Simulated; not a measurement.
# AlGaH (doublet): wB97M-V, B2PLYP, RPA-PBE over a scan of the scale of all distances, 6-31G

How well do these functionals follow the top wave-function level for AlGaH (doublet) over a scan of the scale of all distances?

Method: 6-31G, all electrons in the functionals, frozen cores in the correlation of double hybrids and RPA; program: unnamed code, Gaussian basis.

The runs, in order: wB97M-V, B2PLYP, RPA-PBE, at 0.871; 1.000; 1.107; 1.322; 1.516; 1.784; 1.972; 2.429 (not every functional at every point).

21 further runs of the same task are left out: 2 for a known fault of the program, 12 that didn't finish, 7 set aside as unsound or not needed.

## 1. What is computed

The geometry derives from a PBE0/def2-TZVP stationary point (not a proven minimum). All distances are scaled together. No spin-orbit coupling is included. The filled d shell of Ga may be among the frozen orbitals whatever the setting's name suggests; the logs give the count.

3 atoms, charge 0, spin multiplicity 2.

Atoms are counted from 1 here; the program's logs count them from 0.

Bond lengths: Al1–Ga2 2.671 Å, Al1–H3 1.622 Å. Angles: Ga2–Al1–H3 180.0°.

No dispersion term is added; wB97M-V holds VV10 nonlocal correlation.

The geometry shown and the zero of energy belong to the point 1.000. The yardstick, FCI, and other wave-function levels (R restricted, U unrestricted, valence and pair active spaces) come from earlier runs.

## 2. wB97M-V, 0.871

File in.yaml:

```yaml
crystal:
  periodic: [false, false, false]
  atoms:
    - {symbol: Al, position_ang: [0.000000, 0.000000, 0.304473]}
    - {symbol: Ga, position_ang: [0.000000, 0.000000, -2.021533]}
    - {symbol: H, position_ang: [0.000000, 0.000000, 1.717060]}
basis:
  gaussian: {orbitals: 6-31G}
magnetization: {spin_polarized: true, initial_magnetization: 1}
hamiltonian: {xc: {name: wB97M-V}}
output: {forces: true, orbitals: {seedname: orbitals}}
```

Command:

```bash
$ dft run in.yaml --threads 1 --pin off --events-out ev --progress --plain --max-ram 2393MiB
```

The program printed, cut to the lines that bear on the results:

```text
Functional definition: wB97M-V
  name "wB97M-V"
  cite "Mardirossian & Head-Gordon, J. Chem. Phys. 144, 214110 (2016) doi:10.1063/1.4952647"
  cite "Becke, J. Chem. Phys. 107, 8554 (1997) doi:10.1063/1.475007"
  cite "Vydrov & Van Voorhis, J. Chem. Phys. 133, 244103 (2010) doi:10.1063/1.3521275"
  # Of w^i u^j: cxij and so on, Table III.
[...]
  gx(w, u) = 1 - cx + cx01*u + cx10*w
  gss(w, u) = css00 + css04*u^4 + css10*w + css20*w^2 + css43*w^4*u^3
  gos(w, u) = cos00 + cos10*w + (cos20 + cos21*u)*w^2 + (cos60 + cos61*u)*w^6
[...]
      + integral(e_c_pw_mod_opposite_spin*gos(b97_w_opposite, b97_u_opposite)) + vv10(b, c)
420 factors; integrals over basis functions are off by at most 1.2e-4 eV
146 factors; integrals over basis functions are off by at most 3.0e-5 eV
[...]
mean field -58975.00765184 eV, -2167.2915565091 hartree, gradient 7.1e-6 eV, S^2 0.750758; 2 other end points of the search recorded, 0 dependent functions left out
[...]
reference -58975.00769246 eV, -2167.2915580019 hartree; 23, 22 occupied and 21, 22 virtual orbitals, 420 factors
Total energy: -58975.00769246 eV, -2167.2915580019 hartree
Atom 0 at     0.000000     0.000000     0.304473 Å, force    -0.000000    -0.000000    -1.025225 eV/Å
Atom 1 at     0.000000     0.000000    -2.021533 Å, force    -0.000000     0.000000    -2.796583 eV/Å
Atom 2 at     0.000000     0.000000     1.717060 Å, force     0.000000     0.000000     3.821808 eV/Å
Dipole moment:     0.000000     0.000000     0.285639 e Å
```

Run time: 16 s. Hardware: 1 thread of Arm Neoverse V1, shared host.

From the report: ⟨S²⟩ of the determinant 0.751 (pure doublet: 0.75).

## 3. wB97M-V, 1.000

File in.yaml:

```yaml
crystal:
  periodic: [false, false, false]
  atoms:
    - {symbol: Al, position_ang: [0.000000, 0.000000, 0.349567]}
    - {symbol: Ga, position_ang: [0.000000, 0.000000, -2.320933]}
    - {symbol: H, position_ang: [0.000000, 0.000000, 1.971367]}
basis:
  gaussian: {orbitals: 6-31G}
magnetization: {spin_polarized: true, initial_magnetization: 1}
hamiltonian: {xc: {name: wB97M-V}}
output: {orbitals: {seedname: orbitals}}
```

Launched as before.

The program printed, cut to the lines that bear on the results:

```text
Functional definition: wB97M-V
  name "wB97M-V"
  cite "Mardirossian & Head-Gordon, J. Chem. Phys. 144, 214110 (2016) doi:10.1063/1.4952647"
  cite "Becke, J. Chem. Phys. 107, 8554 (1997) doi:10.1063/1.475007"
  cite "Vydrov & Van Voorhis, J. Chem. Phys. 133, 244103 (2010) doi:10.1063/1.3521275"
  # Of w^i u^j: cxij and so on, Table III.
[...]
  gx(w, u) = 1 - cx + cx01*u + cx10*w
[...]
420 factors; integrals over basis functions are off by at most 2.1e-4 eV
146 factors; integrals over basis functions are off by at most 3.8e-5 eV
[...]
mean field -58975.79152827 eV, -2167.3203634365 hartree, gradient 7.1e-5 eV, S^2 0.750601; 1 other end points of the search recorded, 0 dependent functions left out
reference -58975.79156947 eV, -2167.3203649508 hartree; 23, 22 occupied and 21, 22 virtual orbitals, 420 factors
Total energy: -58975.79156947 eV, -2167.3203649508 hartree
```

Run time: 11 s. Hardware: 1 thread of Arm Neoverse V1, shared host.

From the report: ⟨S²⟩ of the determinant 0.751 (pure doublet: 0.75).

## 4. wB97M-V, 1.107

File in.yaml:

```yaml
crystal:
  periodic: [false, false, false]
  atoms:
    - {symbol: Al, position_ang: [0.000000, 0.000000, 0.386970]}
    - {symbol: Ga, position_ang: [0.000000, 0.000000, -2.569273]}
    - {symbol: H, position_ang: [0.000000, 0.000000, 2.182303]}
basis:
  gaussian: {orbitals: 6-31G}
magnetization: {spin_polarized: true, initial_magnetization: 1}
hamiltonian: {xc: {name: wB97M-V}}
output: {orbitals: {seedname: orbitals}}
```

The command is unchanged.

The program printed:

```text
Functional definition: wB97M-V
  name "wB97M-V"
  cite "Mardirossian & Head-Gordon, J. Chem. Phys. 144, 214110 (2016) doi:10.1063/1.4952647"
  cite "Becke, J. Chem. Phys. 107, 8554 (1997) doi:10.1063/1.475007"
  cite "Vydrov & Van Voorhis, J. Chem. Phys. 133, 244103 (2010) doi:10.1063/1.3521275"
  # Of w^i u^j: cxij and so on, Table III.
  parameter omega = 0.3/bohr
  parameter cx = 0.15
  parameter cx01 = 1.007
  parameter cx10 = 0.259
  parameter css00 = 0.443
  parameter css04 = -1.437
  parameter css10 = -4.535
  parameter css20 = -3.390
  parameter css43 = 4.278
  parameter cos00 = 1.000
  parameter cos10 = 1.358
  parameter cos20 = 2.924
  parameter cos21 = -8.812
  parameter cos60 = -1.390
  parameter cos61 = 9.142
  parameter b = 6.0
  parameter c = 0.01
  gx(w, u) = 1 - cx + cx01*u + cx10*w
  gss(w, u) = css00 + css04*u^4 + css10*w + css20*w^2 + css43*w^4*u^3
  gos(w, u) = cos00 + cos10*w + (cos20 + cos21*u)*w^2 + (cos60 + cos61*u)*w^6
  exchange = spin_sum(e_x_unif_sr(omega)*gx(b97_w, b97_u_x)) + cx*exact_x_sr(omega) + exact_x_lr(omega)
  correlation = spin_sum(e_c_pw_mod_same_spin*gss(b97_w, b97_u_same))
      + integral(e_c_pw_mod_opposite_spin*gos(b97_w_opposite, b97_u_opposite)) + vv10(b, c)
420 factors; integrals over basis functions are off by at most 3.2e-4 eV
147 factors; integrals over basis functions are off by at most 4.1e-5 eV
mean field evaluation 1: about -58975.0345 eV, gradient 7.0e0 eV
mean field evaluation 2: about -58975.5153 eV, gradient 4.6e0 eV
mean field evaluation 4: about -58975.6090 eV, gradient 2.4e-1 eV
mean field evaluation 8: about -58975.6107 eV, gradient 2.4e-2 eV
mean field evaluation 16: about -58975.6108 eV, gradient 4.6e-4 eV
mean field -58975.61080548 eV, -2167.3137219966 hartree, gradient 2.1e-5 eV, S^2 0.750335; 2 other end points of the search recorded, 0 dependent functions left out
reference -58975.61084728 eV, -2167.3137235327 hartree; 23, 22 occupied and 21, 22 virtual orbitals, 420 factors
Total energy: -58975.61084728 eV, -2167.3137235327 hartree
```

Wall time 12 s (1 thread of Arm Neoverse V1, shared host).

From the report: ⟨S²⟩ of the determinant 0.750 (pure doublet: 0.75).

From 1.000: +0.181 eV.

## 5. wB97M-V, 1.322

File in.yaml:

```yaml
crystal:
  periodic: [false, false, false]
  atoms:
    - {symbol: Al, position_ang: [0.000000, 0.000000, 0.462127]}
    - {symbol: Ga, position_ang: [0.000000, 0.000000, -3.068274]}
    - {symbol: H, position_ang: [0.000000, 0.000000, 2.606147]}
basis:
  gaussian: {orbitals: 6-31G}
magnetization: {spin_polarized: true, initial_magnetization: 1}
hamiltonian: {xc: {name: wB97M-V}}
output: {orbitals: {seedname: orbitals}}
```

The command is unchanged.

The program printed:

```text
Functional definition: wB97M-V
  name "wB97M-V"
  cite "Mardirossian & Head-Gordon, J. Chem. Phys. 144, 214110 (2016) doi:10.1063/1.4952647"
  cite "Becke, J. Chem. Phys. 107, 8554 (1997) doi:10.1063/1.475007"
  cite "Vydrov & Van Voorhis, J. Chem. Phys. 133, 244103 (2010) doi:10.1063/1.3521275"
  # Of w^i u^j: cxij and so on, Table III.
  parameter omega = 0.3/bohr
  parameter cx = 0.15
  parameter cx01 = 1.007
  parameter cx10 = 0.259
  parameter css00 = 0.443
  parameter css04 = -1.437
  parameter css10 = -4.535
  parameter css20 = -3.390
  parameter css43 = 4.278
  parameter cos00 = 1.000
  parameter cos10 = 1.358
  parameter cos20 = 2.924
  parameter cos21 = -8.812
  parameter cos60 = -1.390
  parameter cos61 = 9.142
  parameter b = 6.0
  parameter c = 0.01
  gx(w, u) = 1 - cx + cx01*u + cx10*w
  gss(w, u) = css00 + css04*u^4 + css10*w + css20*w^2 + css43*w^4*u^3
  gos(w, u) = cos00 + cos10*w + (cos20 + cos21*u)*w^2 + (cos60 + cos61*u)*w^6
  exchange = spin_sum(e_x_unif_sr(omega)*gx(b97_w, b97_u_x)) + cx*exact_x_sr(omega) + exact_x_lr(omega)
  correlation = spin_sum(e_c_pw_mod_same_spin*gss(b97_w, b97_u_same))
      + integral(e_c_pw_mod_opposite_spin*gos(b97_w_opposite, b97_u_opposite)) + vv10(b, c)
420 factors; integrals over basis functions are off by at most 4.3e-4 eV
148 factors; integrals over basis functions are off by at most 4.7e-5 eV
mean field evaluation 1: about -58973.5195 eV, gradient 8.4e0 eV
mean field evaluation 2: about -58974.4011 eV, gradient 5.8e0 eV
mean field evaluation 4: about -58974.6793 eV, gradient 6.7e-1 eV
mean field evaluation 8: about -58974.7314 eV, gradient 2.3e-2 eV
mean field evaluation 16: about -58974.7314 eV, gradient 2.1e-4 eV
mean field -58974.73141038 eV, -2167.2814048228 hartree, gradient 2.4e-5 eV, S^2 0.750487; 1 other end points of the search recorded, 0 dependent functions left out
reference -58974.73145402 eV, -2167.2814064265 hartree; 23, 22 occupied and 21, 22 virtual orbitals, 420 factors
Total energy: -58974.73145402 eV, -2167.2814064265 hartree
```

Wall time 11 s (1 thread of Arm Neoverse V1, shared host).

From the report: ⟨S²⟩ of the determinant 0.750 (pure doublet: 0.75).

From 1.000: +1.060 eV.

## 6. wB97M-V, 1.516

File in.yaml:

```yaml
crystal:
  periodic: [false, false, false]
  atoms:
    - {symbol: Al, position_ang: [0.000000, 0.000000, 0.529943]}
    - {symbol: Ga, position_ang: [0.000000, 0.000000, -3.518535]}
    - {symbol: H, position_ang: [0.000000, 0.000000, 2.988592]}
basis:
  gaussian: {orbitals: 6-31G}
magnetization: {spin_polarized: true, initial_magnetization: 1}
hamiltonian: {xc: {name: wB97M-V}}
output: {orbitals: {seedname: orbitals}}
```

Launched as before.

The program printed:

```text
Functional definition: wB97M-V
  name "wB97M-V"
  cite "Mardirossian & Head-Gordon, J. Chem. Phys. 144, 214110 (2016) doi:10.1063/1.4952647"
  cite "Becke, J. Chem. Phys. 107, 8554 (1997) doi:10.1063/1.475007"
  cite "Vydrov & Van Voorhis, J. Chem. Phys. 133, 244103 (2010) doi:10.1063/1.3521275"
  # Of w^i u^j: cxij and so on, Table III.
  parameter omega = 0.3/bohr
  parameter cx = 0.15
  parameter cx01 = 1.007
  parameter cx10 = 0.259
  parameter css00 = 0.443
  parameter css04 = -1.437
  parameter css10 = -4.535
  parameter css20 = -3.390
  parameter css43 = 4.278
  parameter cos00 = 1.000
  parameter cos10 = 1.358
  parameter cos20 = 2.924
  parameter cos21 = -8.812
  parameter cos60 = -1.390
  parameter cos61 = 9.142
  parameter b = 6.0
  parameter c = 0.01
  gx(w, u) = 1 - cx + cx01*u + cx10*w
  gss(w, u) = css00 + css04*u^4 + css10*w + css20*w^2 + css43*w^4*u^3
  gos(w, u) = cos00 + cos10*w + (cos20 + cos21*u)*w^2 + (cos60 + cos61*u)*w^6
  exchange = spin_sum(e_x_unif_sr(omega)*gx(b97_w, b97_u_x)) + cx*exact_x_sr(omega) + exact_x_lr(omega)
  correlation = spin_sum(e_c_pw_mod_same_spin*gss(b97_w, b97_u_same))
      + integral(e_c_pw_mod_opposite_spin*gos(b97_w_opposite, b97_u_opposite)) + vv10(b, c)
420 factors; integrals over basis functions are off by at most 4.6e-4 eV
148 factors; integrals over basis functions are off by at most 5.1e-5 eV
mean field evaluation 1: about -58972.0289 eV, gradient 9.4e0 eV
mean field evaluation 2: about -58973.1364 eV, gradient 7.3e0 eV
mean field evaluation 4: about -58973.8477 eV, gradient 1.0e0 eV
mean field evaluation 8: about -58973.9331 eV, gradient 3.2e-2 eV
mean field evaluation 16: about -58973.9332 eV, gradient 5.0e-4 eV
mean field evaluation 32: about -58973.9096 eV, gradient 3.5e-1 eV
mean field -58973.93318181 eV, -2167.2520704639 hartree, gradient 2.0e-6 eV, S^2 0.750174; 3 other end points of the search recorded, 0 dependent functions left out
reference -58973.93322670 eV, -2167.2520721135 hartree; 23, 22 occupied and 21, 22 virtual orbitals, 420 factors
Total energy: -58973.93322670 eV, -2167.2520721135 hartree
```

Wall time 16 s (1 thread of Arm Neoverse V1, shared host).

From the report: ⟨S²⟩ of the determinant 0.750 (pure doublet: 0.75).

From 1.000: +1.858 eV.

## 7. wB97M-V, 1.784

File in.yaml:

```yaml
crystal:
  periodic: [false, false, false]
  atoms:
    - {symbol: Al, position_ang: [0.000000, 0.000000, 0.623627]}
    - {symbol: Ga, position_ang: [0.000000, 0.000000, -4.140545]}
    - {symbol: H, position_ang: [0.000000, 0.000000, 3.516918]}
basis:
  gaussian: {orbitals: 6-31G}
magnetization: {spin_polarized: true, initial_magnetization: 1}
hamiltonian: {xc: {name: wB97M-V}}
output: {orbitals: {seedname: orbitals}}
```

Launched as before.

The program printed:

```text
Functional definition: wB97M-V
  name "wB97M-V"
  cite "Mardirossian & Head-Gordon, J. Chem. Phys. 144, 214110 (2016) doi:10.1063/1.4952647"
  cite "Becke, J. Chem. Phys. 107, 8554 (1997) doi:10.1063/1.475007"
  cite "Vydrov & Van Voorhis, J. Chem. Phys. 133, 244103 (2010) doi:10.1063/1.3521275"
  # Of w^i u^j: cxij and so on, Table III.
  parameter omega = 0.3/bohr
  parameter cx = 0.15
  parameter cx01 = 1.007
  parameter cx10 = 0.259
  parameter css00 = 0.443
  parameter css04 = -1.437
  parameter css10 = -4.535
  parameter css20 = -3.390
  parameter css43 = 4.278
  parameter cos00 = 1.000
  parameter cos10 = 1.358
  parameter cos20 = 2.924
  parameter cos21 = -8.812
  parameter cos60 = -1.390
  parameter cos61 = 9.142
  parameter b = 6.0
  parameter c = 0.01
  gx(w, u) = 1 - cx + cx01*u + cx10*w
  gss(w, u) = css00 + css04*u^4 + css10*w + css20*w^2 + css43*w^4*u^3
  gos(w, u) = cos00 + cos10*w + (cos20 + cos21*u)*w^2 + (cos60 + cos61*u)*w^6
  exchange = spin_sum(e_x_unif_sr(omega)*gx(b97_w, b97_u_x)) + cx*exact_x_sr(omega) + exact_x_lr(omega)
  correlation = spin_sum(e_c_pw_mod_same_spin*gss(b97_w, b97_u_same))
      + integral(e_c_pw_mod_opposite_spin*gos(b97_w_opposite, b97_u_opposite)) + vv10(b, c)
423 factors; integrals over basis functions are off by at most 2.7e-4 eV
148 factors; integrals over basis functions are off by at most 5.4e-5 eV
mean field evaluation 1: about -58970.7301 eV, gradient 1.0e1 eV
mean field evaluation 2: about -58971.8821 eV, gradient 8.4e0 eV
mean field evaluation 4: about -58972.9639 eV, gradient 5.9e-1 eV
mean field evaluation 8: about -58972.9757 eV, gradient 8.7e-2 eV
mean field evaluation 16: about -58972.9800 eV, gradient 1.6e-3 eV
mean field evaluation 32: about -58972.9794 eV, gradient 2.9e-2 eV
mean field -58972.97999365 eV, -2167.2170414452 hartree, gradient 6.8e-6 eV, S^2 0.795948; 3 other end points of the search recorded, 0 dependent functions left out
reference -58972.98004175 eV, -2167.2170432128 hartree; 23, 22 occupied and 21, 22 virtual orbitals, 423 factors
Total energy: -58972.98004175 eV, -2167.2170432128 hartree
```

Run time: 20 s. Hardware: 1 thread of Arm Neoverse V1, shared host.

From the report: ⟨S²⟩ of the determinant 0.796 (pure doublet: 0.75).

From 1.000: +2.812 eV.

(Part 1 of 3 ends here.)
